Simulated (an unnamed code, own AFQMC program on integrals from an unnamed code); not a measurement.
**MoCNH₅O (triplet): AFQMC on the coupled-cluster ladder as a fragment species, def2-SVP**

Aim: compute MoCNH₅O (triplet) with auxiliary-field quantum Monte Carlo on the same integrals as coupled cluster, and set the energies side by side.

The runs use the unnamed code, Gaussian basis, and an in-house AFQMC program on its integrals; all values are calculated; def2-SVP, frozen cores.

Plan: PBE (unrestricted); r2SCAN (unrestricted); PBE0 (unrestricted); B3LYP (unrestricted); CCSD(T) on UHF; wB97M-V (unrestricted); B2PLYP (unrestricted); Phaseless AFQMC, CISD trial on UHF.

2 further runs of the same task are left out: 2 that didn't finish.

### 1 The system

The geometry is a PBE0/def2-SVP stationary point (not a proven minimum). No spin-orbit coupling is included. Elements past krypton take def2 core potentials.

9 atoms, charge 0, spin multiplicity 3.

Atoms are counted from 1 here; the program's logs count them from 0.

Bond lengths: C1–Mo2 2.115 Å, C1–H5 1.102 Å, C1–H6 1.106 Å, C1–H7 1.103 Å, Mo2–N3 1.722 Å, Mo2–O4 1.891 Å, N3–H8 1.018 Å, O4–H9 0.959 Å. Angles: Mo2–C1–H5 112.4°, Mo2–C1–H6 106.4°, Mo2–C1–H7 112.4°, H5–C1–H6 108.5°, H5–C1–H7 108.6°, H6–C1–H7 108.5°, C1–Mo2–N3 105.4°, C1–Mo2–O4 112.2°, N3–Mo2–O4 142.4°, Mo2–N3–H8 164.1°, Mo2–O4–H9 148.8°.

### 2 PBE (unrestricted)

File in.yaml:

```yaml
crystal:
  periodic: [false, false, false]
  atoms:
    - {symbol: C, position_ang: [-1.516778, 0.402968, 0.399480]}
    - {symbol: Mo, position_ang: [0.170006, -0.170553, -0.740366]}
    - {symbol: N, position_ang: [1.025218, 1.289891, -1.055735]}
    - {symbol: O, position_ang: [0.217576, -2.033806, -1.059737]}
    - {symbol: H, position_ang: [-1.236619, 0.880256, 1.352859]}
    - {symbol: H, position_ang: [-2.073122, -0.526050, 0.622351]}
    - {symbol: H, position_ang: [-2.183462, 1.086074, -0.152265]}
    - {symbol: H, position_ang: [1.701805, 1.977835, -1.379485]}
    - {symbol: H, position_ang: [0.655577, -2.785915, -1.462002]}
basis:
  gaussian: {orbitals: def2-SVP}
magnetization: {spin_polarized: true, initial_magnetization: 2}
hamiltonian: {xc: {name: PBE}}
output: {orbitals: {seedname: orbitals}}
```

The run is started by

```sh
dft run in.yaml --threads 1 --pin off --events-out ev --progress --plain --max-ram 8192MiB --backend cpu
```

The log of the run:

```text
Functional definition: PBE
  name "PBE"
  cite "Perdew, Burke & Ernzerhof, Phys. Rev. Lett. 77, 3865 (1996) doi:10.1103/PhysRevLett.77.3865"
  parent pbe
  parameter kappa = 0.804
  parameter beta = 0.06672455060314922
  exchange = pbe_x(kappa = kappa, mu = beta*pi^2/3)
  correlation = pbe_c(beta = beta)
1066 factors; their error is unknown
mean field evaluation 1: about -6483.8947 eV, gradient 6.9e1 eV
mean field evaluation 2: about -6330.0475 eV, gradient 1.8e2 eV
mean field evaluation 4: about -6501.9318 eV, gradient 1.8e1 eV
mean field evaluation 8: about -6503.5214 eV, gradient 2.8e0 eV
mean field evaluation 16: about -6503.5208 eV, gradient 2.4e-3 eV
mean field -6503.52078211 eV, -238.9999804980 hartree, gradient 2.7e-5 eV, S^2 2.017310; 0 other end points of the search recorded, 0 dependent functions left out
reference -6503.52084703 eV, -238.9999828835 hartree; 21, 19 occupied and 77, 79 virtual orbitals, 1066 factors
Total energy: -6503.52084703 eV, -238.9999828835 hartree
```

It took 3.8 s on 1 thread of AMD EPYC 7R13 (Zen 3), shared host; peak memory 3.7 GiB.

From the report: ⟨S²⟩ of the determinant 2.017 (pure triplet: 2.00).

### 3 r2SCAN (unrestricted)

in.yaml, as its differences from that of step 2:

```diff
@@ -15,3 +15,2 @@
 magnetization: {spin_polarized: true, initial_magnetization: 2}
-hamiltonian: {xc: {name: PBE}}
-output: {orbitals: {seedname: orbitals}}
+hamiltonian: {xc: {name: r2SCAN}}
```

Same command.

The log of the run:

```text
Functional definition: r2SCAN
  name "r2SCAN"
  cite "Furness, Kaplan, Ning, Perdew & Sun, J. Phys. Chem. Lett. 11, 8208 (2020) doi:10.1021/acs.jpclett.0c02405"
  cite "Furness, Kaplan, Ning, Perdew & Sun, J. Phys. Chem. Lett. 11, 9248 (2020) doi:10.1021/acs.jpclett.0c03077"
  parent r2scan
  parameter k0 = 0.174
  parameter k1 = 0.065
  parameter a1 = 4.9479
  exchange = r2scan_x(k0 = k0, k1 = k1, a1 = a1)
  correlation = r2scan_c
1066 factors; their error is unknown
mean field evaluation 1: about -6490.1938 eV, gradient 6.3e1 eV
mean field evaluation 2: about -6367.1242 eV, gradient 1.6e2 eV
mean field evaluation 4: about -6505.5525 eV, gradient 1.6e1 eV
mean field evaluation 8: about -6506.6507 eV, gradient 7.1e-1 eV
mean field evaluation 16: about -6506.6167 eV, gradient 3.6e-3 eV
mean field -6506.61671125 eV, -239.1137537952 hartree, gradient 5.9e-5 eV, S^2 2.032773; 0 other end points of the search recorded, 0 dependent functions left out
reference -6506.61674409 eV, -239.1137550021 hartree; 21, 19 occupied and 77, 79 virtual orbitals, 1066 factors
Total energy: -6506.61674409 eV, -239.1137550021 hartree
```

It took 9 s on 1 thread of AMD EPYC 7R13 (Zen 3), shared host; peak memory 3.7 GiB.

From the report: ⟨S²⟩ of the determinant 2.033 (pure triplet: 2.00).

### 4 PBE0 (unrestricted)

in.yaml, as its differences from that of step 3:

```diff
@@ -15,2 +15,3 @@
 magnetization: {spin_polarized: true, initial_magnetization: 2}
-hamiltonian: {xc: {name: r2SCAN}}
+hamiltonian: {xc: {name: PBE0}}
+output: {orbitals: {seedname: orbitals}}
```

Same command.

The log of the run:

```text
Functional definition: PBE0
  name "PBE0"
  cite "Adamo & Barone, J. Chem. Phys. 110, 6158 (1999) doi:10.1063/1.478522"
  cite "Perdew, Burke & Ernzerhof, Phys. Rev. Lett. 77, 3865 (1996) doi:10.1103/PhysRevLett.77.3865"
  parent pbe
  parameter a = 0.25
  parameter kappa = 0.804
  parameter beta = 0.06672455060314922
  exchange = (1 - a)*pbe_x(kappa = kappa, mu = beta*pi^2/3) + a*exact_x
  correlation = pbe_c(beta = beta)
1009 factors; integrals over basis functions are off by at most 1.1e-3 eV
mean field evaluation 1: about -6488.9868 eV, gradient 5.7e1 eV
mean field evaluation 2: about -6423.6930 eV, gradient 1.3e2 eV
mean field evaluation 4: about -6501.6217 eV, gradient 1.1e1 eV
mean field evaluation 8: about -6502.3412 eV, gradient 7.3e-1 eV
mean field evaluation 16: about -6502.3482 eV, gradient 5.8e-3 eV
mean field -6502.34824376 eV, -238.9568905084 hartree, gradient 2.7e-5 eV, S^2 2.030229; 0 other end points of the search recorded, 0 dependent functions left out
reference -6502.34829208 eV, -238.9568922840 hartree; 21, 19 occupied and 77, 79 virtual orbitals, 1009 factors
Total energy: -6502.34829208 eV, -238.9568922840 hartree
```

Wall time 6.5 s (1 thread of AMD EPYC 7R13 (Zen 3), shared host); peak memory 3.7 GiB.

From the report: ⟨S²⟩ of the determinant 2.030 (pure triplet: 2.00).

### 5 B3LYP (unrestricted)

in.yaml, as its differences from that of step 4:

```diff
@@ -15,3 +15,2 @@
 magnetization: {spin_polarized: true, initial_magnetization: 2}
-hamiltonian: {xc: {name: PBE0}}
-output: {orbitals: {seedname: orbitals}}
+hamiltonian: {xc: {name: B3LYP}}
```

The command is unchanged.

The log of the run, cut to the lines that bear on the results:

```text
Functional definition: B3LYP
  name "B3LYP"
  cite "Stephens, Devlin, Chabalowski & Frisch, J. Phys. Chem. 98, 11623 (1994) doi:10.1021/j100096a001"
  cite "Becke, Phys. Rev. A 38, 3098 (1988) doi:10.1103/PhysRevA.38.3098"
  cite "Lee, Yang & Parr, Phys. Rev. B 37, 785 (1988) doi:10.1103/PhysRevB.37.785"
  cite "Vosko, Wilk & Nusair, Can. J. Phys. 58, 1200 (1980) doi:10.1139/p80-159"
[...]
1009 factors; integrals over basis functions are off by at most 1.1e-3 eV
[...]
mean field -6508.67223478 eV, -239.1892928916 hartree, gradient 1.9e-5 eV, S^2 2.019191; 0 other end points of the search recorded, 0 dependent functions left out
reference -6508.67253067 eV, -239.1893037655 hartree; 21, 19 occupied and 77, 79 virtual orbitals, 1009 factors
Total energy: -6508.67253067 eV, -239.1893037655 hartree
```

Run time: 6 s. Hardware: 1 thread of AMD EPYC 7R13 (Zen 3), shared host; peak memory 3.7 GiB.

From the report: ⟨S²⟩ of the determinant 2.019 (pure triplet: 2.00).

### 6 CCSD(T) on UHF

in.yaml, as its differences from that of step 5:

```diff
@@ -15,2 +15,2 @@
 magnetization: {spin_polarized: true, initial_magnetization: 2}
-hamiltonian: {xc: {name: B3LYP}}
+correlation: {method: ccsd_t, electrons: outside_noble_gas, hamiltonian_folder: ham}
```

The run is started by

```sh
dft run in.yaml --threads 1 --pin off --events-out ev --progress --plain --max-ram 24576MiB --backend cuda --devices 0, --max-vram 18GiB
```

The log of the run, cut to the lines that bear on the results:

```text
Functional definition: HF
  name "HF"
  cite "Fock, Z. Phys. 61, 126 (1930) doi:10.1007/BF01340294"
  parent pbe
[...]
1009 factors; integrals over basis functions are off by at most 1.1e-3 eV
[...]
mean field -6462.15338337 eV, -237.4797566339 hartree, gradient 3.1e-6 eV, S^2 2.388329; 13 other end points of the search recorded, 0 dependent functions left out
determinant -6462.15338337 eV, -237.4797566339 hartree, with singles and doubles -6481.06543024 eV, -238.1747615373 hartree
determinant -6459.78083863 eV, -237.3925672230 hartree, with singles and doubles -6478.38069874 eV, -238.0760994744 hartree
determinant -6459.68299687 eV, -237.3889716047 hartree, with singles and doubles -6478.52916535 eV, -238.0815555217 hartree
determinant -6458.90769044 eV, -237.3604796188 hartree, with singles and doubles -6477.07955895 eV, -238.0282834691 hartree
determinant -6458.83018130 eV, -237.3576312105 hartree, with singles and doubles -6476.60033626 eV, -238.0106723602 hartree
7 core orbitals not correlated: weight in the atoms' cores, before any rotation towards them, 0.984 or more for the frozen orbitals, at most 0.007 for the correlated occupied ones
reference -6462.15338337 eV, -237.4797566339 hartree; 14, 12 occupied and 77, 79 virtual orbitals, 1009 factors
second order -17.96951448 eV of doubles, -0.00000000 eV of singles
cycle   1  -18.91841489 eV  change   -6.4e-3 eV  update   5.7e-3
[...]
cycle  10  -18.93127316 eV  change   -1.4e-5 eV  update   2.0e-5
perturbative correction -0.78858344 eV, -0.0289799067 hartree
Total energy: -6481.87323996 eV, -238.2044479971 hartree
```

Run time: 29 s. Hardware: 1 × NVIDIA H100 80GB HBM3 with 1 thread of AMD EPYC 7R13 (Zen 3), shared host; peak host memory 3.7 GiB.

From the report: ⟨S²⟩ of the determinant 2.388 (pure triplet: 2.00); correlation -19.7199 eV; T1 0.045; largest double amplitude 0.05.

This run also writes the integrals to the folder ham.

### 7 wB97M-V (unrestricted)

in.yaml, as its differences from that of step 6:

```diff
@@ -15,2 +15,3 @@
 magnetization: {spin_polarized: true, initial_magnetization: 2}
-correlation: {method: ccsd_t, electrons: outside_noble_gas, hamiltonian_folder: ham}
+hamiltonian: {xc: {name: wB97M-V}}
+output: {orbitals: {seedname: orbitals}}
```

The run is started by

```sh
dft run in.yaml --threads 1 --pin off --events-out ev --progress --plain --max-ram 8192MiB --backend cpu
```

The log of the run, cut to the lines that bear on the results:

```text
Functional definition: wB97M-V
  name "wB97M-V"
  cite "Mardirossian & Head-Gordon, J. Chem. Phys. 144, 214110 (2016) doi:10.1063/1.4952647"
  cite "Becke, J. Chem. Phys. 107, 8554 (1997) doi:10.1063/1.475007"
  cite "Vydrov & Van Voorhis, J. Chem. Phys. 133, 244103 (2010) doi:10.1063/1.3521275"
  # Of w^i u^j: cxij and so on, Table III.
[...]
  gx(w, u) = 1 - cx + cx01*u + cx10*w
  gss(w, u) = css00 + css04*u^4 + css10*w + css20*w^2 + css43*w^4*u^3
  gos(w, u) = cos00 + cos10*w + (cos20 + cos21*u)*w^2 + (cos60 + cos61*u)*w^6
[...]
      + integral(e_c_pw_mod_opposite_spin*gos(b97_w_opposite, b97_u_opposite)) + vv10(b, c)
1009 factors; integrals over basis functions are off by at most 1.1e-3 eV
261 factors; integrals over basis functions are off by at most 1.2e-5 eV
[...]
mean field -6503.15322895 eV, -238.9864731685 hartree, gradient 2.1e-5 eV, S^2 2.025159; 0 other end points of the search recorded, 0 dependent functions left out
reference -6503.15330400 eV, -238.9864759264 hartree; 21, 19 occupied and 77, 79 virtual orbitals, 1009 factors
Total energy: -6503.15330400 eV, -238.9864759264 hartree
```

It took 24 s on 1 thread of AMD EPYC 7R13 (Zen 3), shared host; peak memory 3.7 GiB.

From the report: ⟨S²⟩ of the determinant 2.025 (pure triplet: 2.00).

### 8 B2PLYP (unrestricted)

in.yaml, as its differences from that of step 7:

```diff
@@ -15,3 +15,3 @@
 magnetization: {spin_polarized: true, initial_magnetization: 2}
-hamiltonian: {xc: {name: wB97M-V}}
-output: {orbitals: {seedname: orbitals}}
+hamiltonian: {xc: {name: B2PLYP}}
+correlation: {electrons: outside_noble_gas}
```

Same command.

The log of the run, cut to the lines that bear on the results:

```text
Functional definition: B2PLYP
  name "B2PLYP"
  cite "Grimme, J. Chem. Phys. 124, 034108 (2006) doi:10.1063/1.2148954"
  cite "Becke, Phys. Rev. A 38, 3098 (1988) doi:10.1103/PhysRevA.38.3098"
  cite "Lee, Yang & Parr, Phys. Rev. B 37, 785 (1988) doi:10.1103/PhysRevB.37.785"
[...]
1009 factors; integrals over basis functions are off by at most 1.1e-3 eV
[...]
mean field -6491.69550404 eV, -238.5654095442 hartree, gradient 2.3e-6 eV, S^2 2.058598; 1 other end points of the search recorded, 0 dependent functions left out
7 core orbitals not correlated: weight in the atoms' cores, before any rotation towards them, 0.990 or more for the frozen orbitals, at most 0.004 for the correlated occupied ones
reference -6491.69568773 eV, -238.5654162948 hartree; 14, 12 occupied and 77, 79 virtual orbitals, 1009 factors
second order -23.98777283 eV of doubles, -0.00000000 eV of singles
Total energy: -6498.17238640 eV, -238.8034305806 hartree
```

Wall time 11 s (1 thread of AMD EPYC 7R13 (Zen 3), shared host); peak memory 3.7 GiB.

From the report: ⟨S²⟩ of the determinant 2.059 (pure triplet: 2.00).

### 9 Phaseless AFQMC, CISD trial on UHF

It reads the integrals that the CCSD(T) run on this determinant wrote.

The run is started by

```sh
afqmc ham --method phaseless --trial cisd --walkers 1500 --populations 20 --least-time 60 --time-step 0.005 --steps-per-block 50 --equilibration-blocks 40 --max-blocks 4000 --target-error 0.0003 --factor-cut 1e-05 --start spin_pure --seed 2183 --release-times 0.21,0.42,0.63,0.9 --release-step 0.03 --release-every 5 --taylor-order 6
```

The log of the run:

```text
orbitals 91  electrons 14 12  factors 798 of 1009
reference energy -237.47975663 Eh
CCSD correlation -0.69571114 Eh in 17 cycles, weight of the determinant in the CISD state 0.7107
energy of the start -238.101129 Eh
 block  time / (1/Eh)  mean weight  energy / Eh
     1     0.250  1.0003  -238.124790
     2     0.500  1.0005  -238.156371
     3     0.750  0.9991  -238.170947
     4     1.000  0.9997  -238.190000
     5     1.250  0.9993  -238.192095
     6     1.500  1.0008  -238.193493
     7     1.750  1.0007  -238.196758
     8     2.000  1.0010  -238.201138
     9     2.250  0.9998  -238.201733
    10     2.500  1.0007  -238.206109
    13     3.250  1.0008  -238.208416
    17     4.250  0.9999  -238.214224
    21     5.250  1.0004  -238.204109
    25     6.250  1.0002  -238.211489
    29     7.250  0.9998  -238.219379
    33     8.250  0.9998  -238.212934
    37     9.250  0.9994  -238.210660
    41    10.250  1.0009  -238.216776
    45    11.250  1.0000  -238.206121
    49    12.250  1.0004  -238.207279
    53    13.250  0.9987  -238.213792
    57    14.250  0.9993  -238.208744
    61    15.250  1.0009  -238.215462
    65    16.250  1.0005  -238.212512
    69    17.250  1.0011  -238.208022
    73    18.250  1.0002  -238.206945
    77    19.250  1.0003  -238.204239
    81    20.250  0.9996  -238.215354
    85    21.250  0.9996  -238.212517
    89    22.250  0.9995  -238.206403
    93    23.250  1.0009  -238.221027
    97    24.250  1.0003  -238.215934
   101    25.250  0.9992  -238.208374
   105    26.250  1.0001  -238.207571
   109    27.250  1.0000  -238.202655
   113    28.250  0.9996  -238.197818
   117    29.250  0.9998  -238.212122
   121    30.250  1.0000  -238.206391
   125    31.250  1.0005  -238.210525
   129    32.250  1.0006  -238.217011
   133    33.250  0.9994  -238.218888
   137    34.250  1.0005  -238.207525
   141    35.250  0.9996  -238.211788
   145    36.250  1.0015  -238.208980
   149    37.250  1.0000  -238.213316
   153    38.250  1.0000  -238.210718
   157    39.250  0.9989  -238.208285
   161    40.250  0.9996  -238.210417
   165    41.250  1.0003  -238.202483
   169    42.250  0.9993  -238.209949
error from the spread of 20 populations
released: time / (1/Eh)  energy / Eh  error  mean overlap
  0.21  -238.209949  0.000630  0.9976
  0.42  -238.210259  0.000831  0.9938
  0.63  -238.210934  0.000698  0.9888
  0.90  -238.211945  0.001099  0.9799
energy -238.209899 +/- 0.000619 Eh
```

Energy -6482.0216 ± 0.0168 eV. Caveats: constraint bias not in the error; error above the target.

### 10 All levels side by side

On the UHF determinant, counted from CCSD(T) (a yardstick, not exact):

```
                                                level  energy (eV)  from CCSD(T) (meV)  statistical error (meV)
                                                   HF   -6462.1534            +19719.9                         
                                                  MP2   -6480.1229             +1750.3                         
                                                 CCSD   -6481.0847              +788.6                         
                                              CCSD(T)   -6481.8732                 0.0                         
Phaseless AFQMC, CISD trial, step 0.005, 1500 walkers   -6482.0216              -148.3                     16.8
```

The functionals' totals stand on their own zeros and serve differences with other points: PBE -6503.521 eV; r2SCAN -6506.617 eV; PBE0 -6502.348 eV; B3LYP -6508.673 eV; wB97M-V -6503.153 eV; B2PLYP -6498.172 eV.

### 11 Summary of results

| quantity | value |
| --- | --- |
| Phaseless AFQMC, CISD trial on UHF from CCSD(T) | -148.3 ± 16.8 meV |

In words: On UHF the phaseless walk with the CISD trial lies -148.3 meV from CCSD(T), 9 times its error bar. Error bars are statistical and leave out the constraint, the time step and what remains of the start. Mo carries a core potential, and spin-orbit coupling is left out.
